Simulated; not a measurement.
# HfB (Fm-3m): a series of runs

Aim: see how the results for HfB move with the level of theory and the settings. Levels: revPBE, BLYP. Tasks: band structure.

Everything below comes from runs of the program. Logs are shortened: lines on timing, memory, paths and dates and some standing lists are left out, and cuts for length are marked.

**1. The crystal as given**

The structure is cubic, space group Fm-3m (No. 225). The conventional cell has a = 4.620 Å, b = 4.620 Å, c = 4.620 Å, α = 90.00°, β = 90.00°, γ = 90.00°. Hf (site symmetry m-3m) has 6 B at 2.31 Å as nearest neighbours. Around B (site symmetry m-3m) lie 6 Hf at 2.31 Å.

**2. Band structure, revPBE**

The input, input.yaml:

```yaml
crystal:
  lattice:
    - [0.0, 2.31, 2.31]
    - [2.31, 0.0, 2.31]
    - [2.31, 2.31, 0.0]
  atoms:
    - { symbol: Hf, position: [0.5, 0.5, 0.5] }
    - { symbol: B, position: [0.0, 0.0, 0.0] }
hamiltonian:
  xc: revpbe
  pseudopotentials: { kind: paw }
kpoints:
  mp_grid: { grid: [10, 10, 10] }
  band_path:
    path:
      - [[0.0, 0.0, 0.0], [0.5, 0.0, 0.5], [0.5, 0.25, 0.75], [0.375, 0.375, 0.75], [0.0, 0.0, 0.0], [0.5, 0.5, 0.5], [0.625, 0.25, 0.625], [0.5, 0.25, 0.75], [0.5, 0.5, 0.5], [0.375, 0.375, 0.75]]
      - [[0.625, 0.25, 0.625], [0.5, 0.0, 0.5]]
    npoints: 14
scf:
  occupations: { method: fermi_dirac, width: 0.05 }
  n_extra_bands: 6
output:
  forces: true
  stress: true
  eigenvalues: true
  fatbands: false
```

Potentials or basis: built-in PAW.

Started as:

```bash
$ dft run input.yaml --threads 2 --pin off --max-ram 5632MiB --backend cpu --events-out ev --progress --plain --runs-dir out
```

The program printed:

```text
Warning: RAYON_NUM_THREADS=2 ignored (pool sized by the plan → 2); use --threads N
scf.n_extra_bands = 6 over 15 filled bands (N_el = 29.0): the run solves 21 bands
Engine: dft, x86_64-unknown-linux-gnu
Pseudopotentials: kind: paw
Pseudopotential: Hf, paw, valence charge 26, recommended cutoff 420 eV (normal), Hf.paw
Pseudopotential: B, paw, valence charge 3, recommended cutoff 420 eV (normal), B.paw
Functional definition: revPBE
  parameter kappa = 1.245
  parameter beta = 0.06672455060314922
  exchange = pbe_x(kappa = kappa, mu = beta*pi^2/3)
  correlation = pbe_c(beta = beta)
Crystal: 2 atoms, lattice volume = 24.653 Å³
Basis set: ecut = 420 eV, 531 PW (Γ), exchange–correlation on 48×48×48 points (8 copies of the dense FFT grid, shifted against one another)
Bands: 21, of which v1, the nominal top of the filled ones, is band 15 counted from 1 (14 counted from 0)
Symmetry: 48 space group operations
Space group: Fm-3m (ITA 225), of the structure as read, at distance tolerance 2.9e-5 Å
k-points: 47 of 1000
Non-local potential: Hf, projectors of the file, l = 0: 3, l = 1: 2, l = 2: 2, l = 3: 3
Non-local potential: B, projectors of the file, l = 0: 2, l = 1: 2, l = 2: 1
PAW form: soft (Blöchl's): semilocal exchange-correlation on the pseudo side does not see the compensation charge
PAW frozen core: Hf, regenerated for the run's functional, and the local potential with it (the file was generated under x = pbe(κ = 0.804, μ = 0.2195149727645171), c = pbe(β = 0.06672455060314922))
PAW frozen core: B, regenerated for the run's functional, and the local potential with it (the file was generated under x = pbe(κ = 0.804, μ = 0.2195149727645171), c = pbe(β = 0.06672455060314922))
PAW one-centre angular grid: Hf, 590 points (default); XC on 64 Gauss nodes
PAW one-centre angular grid: B, 110 points (default); XC on 64 Gauss nodes
Initial density: superposition of atomic densities (neutral atoms: chi_scale 0, normalization atom), corrected by the library's trained network
Initial wavefunctions: pseudopotential atomic-orbital guess
Functional: x = revpbe(κ = 1.245, μ = 0.2195149727645171), c = pbe(β = 0.06672455060314922)
SCF iter   1: F=—  HF=-15887.388643 eV  |F-HF|=—  |Δ(HF+E_count)|=         —  Δρ=3.82e-3  dr2=2.80e-3  ethr=1.77e-3  ⟨swp⟩=5.4  Hψ=4275  notcnv=0  defer=10
preconditioner: auto → Kerker (q_TF=auto, 2.803 Å⁻¹)  [metal: Δε(μ)=0.046 eV  Ē_g=20.216 eV  σ=0.050 eV  W_gap=0.23  n_scr=14 (ndim 8)  ℏωp=38.9 eV  f_vac=0.000  D(μ)=1.34/eV (n_scr^D=14)]
SCF iter   2: F=—  HF=-15887.388337 eV  |F-HF|=—  |Δ(HF+E_count)|=   3.07e-4  Δρ=2.25e-3  dr2=9.57e-4  ethr=9.66e-6  ⟨swp⟩=2.3  Hψ=1727  notcnv=0  defer=21
SCF iter   3: F=—  HF=-15887.388457 eV  |F-HF|=—  |Δ(HF+E_count)|=   1.21e-4  Δρ=8.81e-4  dr2=1.34e-4  ethr=3.30e-6  ⟨swp⟩=2.0  Hψ=1427  notcnv=0  defer=21
SCF iter   4: F=—  HF=-15887.388313 eV  |F-HF|=—  |Δ(HF+E_count)|=   1.44e-4  Δρ=3.53e-4  dr2=2.91e-5  ethr=4.61e-7  ⟨swp⟩=2.1  Hψ=1615  notcnv=0  defer=21
SCF iter   5: F=—  HF=-15887.388310 eV  |F-HF|=—  |Δ(HF+E_count)|=   3.08e-6  Δρ=7.95e-5  dr2=8.86e-7  ethr=1.00e-7  ⟨swp⟩=2.2  Hψ=1459  notcnv=0  defer=21
SCF iter   6: F=—  HF=-15887.388308 eV  |F-HF|=—  |Δ(HF+E_count)|=   2.15e-6  Δρ=2.11e-5  dr2=3.26e-8  ethr=3.45e-10  ⟨swp⟩=7.9  Hψ=5727  notcnv=0
SCF iter   7: F=-15887.388308 eV  HF=-15887.388308 eV  |F-HF|=2.16e-8  |Δ(HF+E_count)|=   3.88e-8  Δρ=2.94e-6  dr2=9.24e-10  ethr=1.12e-10  ⟨swp⟩=5.0  Hψ=3403  notcnv=0
SCF 1 converged in 7 iterations: F = -15887.388308 eV  dr2 = 9.24e-10
NSCF: frozen V_eff on 142 k-points
SCF converged after 7 iterations
Free energy (F): -15887.388308 eV
Harris-Foulkes:  -15887.388308 eV  (|F-HF|=2.16e-8)
Internal energy: -15887.377315 eV  (E = F + TS)
E sigma→0 (E₀):  -15887.382811 eV
Entropy (-TS):   -0.010993 eV (-5.497 meV/atom)
Fermi energy:    19.725909 eV
--- Per-component energies (eV) ---
  E_band       = 122.859818
  E_kinetic    = 478.911036
  E_local      = -5011.822890  (includes V_loc(G=0)·N_el)
  E_nonlocal   = -1231.236956
  E_hartree    = 2389.518296
  E_xc         = -335.392362
  E_vxc        = -308.163571  (∫ρ·V_xc dr)
  E_paw        = -7017.918797  (= ΣΔE_a)
  E_vpaw       = 1416.133539  (= ΣTr[D̂ρ^β])
  E_aug_tail   = -0.000004  (compensation charges beyond the density's cutoff)
  E_ewald      = -5159.294563
  E_core_change = -0.141074  (= ΣΔE_core)
  E_smearing   = -0.010993  (= −TS)
  E_closure    = 0.000000  (closes the sum)
  Σ components = -15887.388308   (vs F -15887.388308, Δ=0.00e0)
--- Forces (eV/Å), atoms counted from 1 ---
  atom   1  Hf     0.00000000    -0.00000000     0.00000000
  atom   2  B     -0.00000000     0.00000000     0.00000000
  max |Σ_I F_I| component: 5.22e-29 eV/Å
--- Stress (GPa, compression-positive) ---
       32.471585       0.000000      -0.000000
       -0.000000      32.471585      -0.000000
        0.000000       0.000000      32.471585
  P = ⅓ Tr σ = 32.4716 GPa (324.716 kbar)
--- Band table (eV; the first three rows and the last of 47) ---
  k-point 0: bands = ["-40.1630", "-8.6582", "-8.6582", "-8.6582", "9.8598", "9.8598", "9.8598", "9.8604", "9.9513", "9.9513", "9.9513", "10.1360", "21.9225", "21.9225", "21.9225", "23.7756", "23.7756", "23.7756", "23.9283", "23.9283", "31.3964"]
  k-point 1: bands = ["-40.1587", "-8.7319", "-8.6656", "-8.6656", "9.8549", "9.8649", "9.8658", "9.8658", "9.9453", "9.9453", "9.9516", "10.4263", "21.0343", "21.5771", "21.5771", "22.6693", "22.6693", "24.2126", "25.9547", "25.9547", "32.1167"]
  k-point 2: bands = ["-40.1474", "-8.9200", "-8.6850", "-8.6850", "9.8477", "9.8772", "9.8816", "9.8816", "9.9304", "9.9304", "9.9523", "11.2322", "19.5185", "20.2887", "20.2887", "23.2431", "23.2431", "24.7012", "28.3287", "28.3287", "33.4072"]
  k-point 46: bands = ["-40.1025", "-9.1809", "-9.0569", "-8.9204", "9.8884", "9.8936", "9.8937", "9.9032", "9.9181", "9.9188", "9.9253", "13.9055", "18.3740", "18.4681", "18.7622", "24.3634", "26.1314", "27.6438", "27.6981", "30.7770", "35.5943"]
```

It took 1.2 s on 2 threads of Intel Xeon 6975P-C (Granite Rapids), shared host; peak memory 0.35 GiB.

What came out:

```
Free energy            : -15887.3883 eV
Pressure               : 32.5 GPa
Band gap on the k mesh : none (metal or under the smearing width)
```

Levels at the corners of the path, in eV from the Fermi level:
| point | band 11 | band 12 | band 13 | band 14 | band 15 | band 16 | band 17 | band 18 | band 19 | band 20 |
| --- | --- | --- | --- | --- | --- | --- | --- | --- | --- | --- |
| Γ | -9.77 | -9.59 | 2.20 | 2.20 | 2.20 | 4.05 | 4.05 | 4.05 | 4.20 | 4.20 |
| X | -9.80 | -6.77 | -1.10 | -0.94 | 2.42 | 2.42 | 6.22 | 7.90 | 7.90 | 9.45 |
| W | -9.80 | -5.68 | -1.33 | -1.33 | -1.27 | 5.54 | 5.54 | 7.92 | 8.03 | 11.17 |
| K | -9.80 | -5.88 | -2.16 | -1.20 | 0.30 | 3.15 | 6.86 | 8.03 | 9.98 | 10.03 |
| Γ | -9.77 | -9.59 | 2.20 | 2.20 | 2.20 | 4.05 | 4.05 | 4.05 | 4.20 | 4.20 |
| L | -9.77 | -5.02 | -4.06 | -1.38 | -1.38 | 6.53 | 6.53 | 7.60 | 8.48 | 13.96 |
| U | -9.80 | -5.88 | -2.16 | -1.20 | 0.30 | 3.15 | 6.86 | 8.03 | 9.98 | 10.03 |
| W | -9.80 | -5.68 | -1.33 | -1.33 | -1.27 | 5.54 | 5.54 | 7.92 | 8.03 | 11.17 |
| L | -9.77 | -5.02 | -4.06 | -1.38 | -1.38 | 6.53 | 6.53 | 7.60 | 8.48 | 13.96 |
| K | -9.80 | -5.88 | -2.16 | -1.20 | 0.30 | 3.15 | 6.86 | 8.03 | 9.98 | 10.03 |
| U | -9.80 | -5.88 | -2.16 | -1.20 | 0.30 | 3.15 | 6.86 | 8.03 | 9.98 | 10.03 |
| X | -9.80 | -6.77 | -1.10 | -0.94 | 2.42 | 2.42 | 6.22 | 7.90 | 7.90 | 9.45 |

Caveat: the pressure on the cell as given is tens of GPa; spin-orbit coupling is left out, which moves the levels of the heavy elements; the PAW data sets come from PBE, with cores solved anew for the run's functional, which leaves a small shift of forces and pressure.

**3. Band structure, BLYP**

input.yaml, as its differences from that of step 2:

```diff
@@ -9,3 +9,3 @@
 hamiltonian:
-  xc: revpbe
+  xc: blyp
   pseudopotentials: { kind: paw }
```

Potentials or basis: built-in PAW.

Started as:

```bash
$ dft run input.yaml --threads 2 --pin off --max-ram 5632MiB --backend cpu --events-out ev --progress --plain --runs-dir out
```

Wall time 1.3 s (2 threads of Intel Xeon 6975P-C (Granite Rapids), shared host); peak memory 0.35 GiB.

Results (log left out):

```
Free energy            : -15901.7016 eV
Pressure               : 36.4 GPa
Band gap on the k mesh : none (metal or under the smearing width)
```

Levels at the corners of the path, in eV from the Fermi level:
| point | band 11 | band 12 | band 13 | band 14 | band 15 | band 16 | band 17 | band 18 | band 19 | band 20 |
| --- | --- | --- | --- | --- | --- | --- | --- | --- | --- | --- |
| Γ | -9.87 | -9.43 | 2.18 | 2.18 | 2.18 | 3.95 | 3.95 | 3.95 | 4.13 | 4.13 |
| X | -9.90 | -6.74 | -0.98 | -0.77 | 2.42 | 2.42 | 6.08 | 7.69 | 7.69 | 9.42 |
| W | -9.90 | -5.66 | -1.28 | -1.20 | -1.20 | 5.47 | 5.47 | 7.70 | 7.96 | 11.00 |
| K | -9.90 | -5.85 | -2.04 | -1.06 | 0.26 | 3.16 | 6.70 | 7.83 | 9.86 | 9.94 |
| Γ | -9.87 | -9.43 | 2.18 | 2.18 | 2.18 | 3.95 | 3.95 | 3.95 | 4.13 | 4.13 |
| L | -9.87 | -4.89 | -3.98 | -1.42 | -1.42 | 6.36 | 6.36 | 7.44 | 8.79 | 14.23 |
| U | -9.90 | -5.85 | -2.04 | -1.06 | 0.26 | 3.16 | 6.70 | 7.83 | 9.86 | 9.94 |
| W | -9.90 | -5.66 | -1.28 | -1.20 | -1.20 | 5.47 | 5.47 | 7.70 | 7.96 | 11.00 |
| L | -9.87 | -4.89 | -3.98 | -1.42 | -1.42 | 6.36 | 6.36 | 7.44 | 8.79 | 14.23 |
| K | -9.90 | -5.85 | -2.04 | -1.06 | 0.26 | 3.16 | 6.70 | 7.83 | 9.86 | 9.94 |
| U | -9.90 | -5.85 | -2.04 | -1.06 | 0.26 | 3.16 | 6.70 | 7.83 | 9.86 | 9.94 |
| X | -9.90 | -6.74 | -0.98 | -0.77 | 2.42 | 2.42 | 6.08 | 7.69 | 7.69 | 9.42 |

Caveat: the pressure on the cell as given is tens of GPa; spin-orbit coupling is left out, which moves the levels of the heavy elements; the PAW data sets come from PBE, with cores solved anew for the run's functional, which leaves a small shift of forces and pressure.
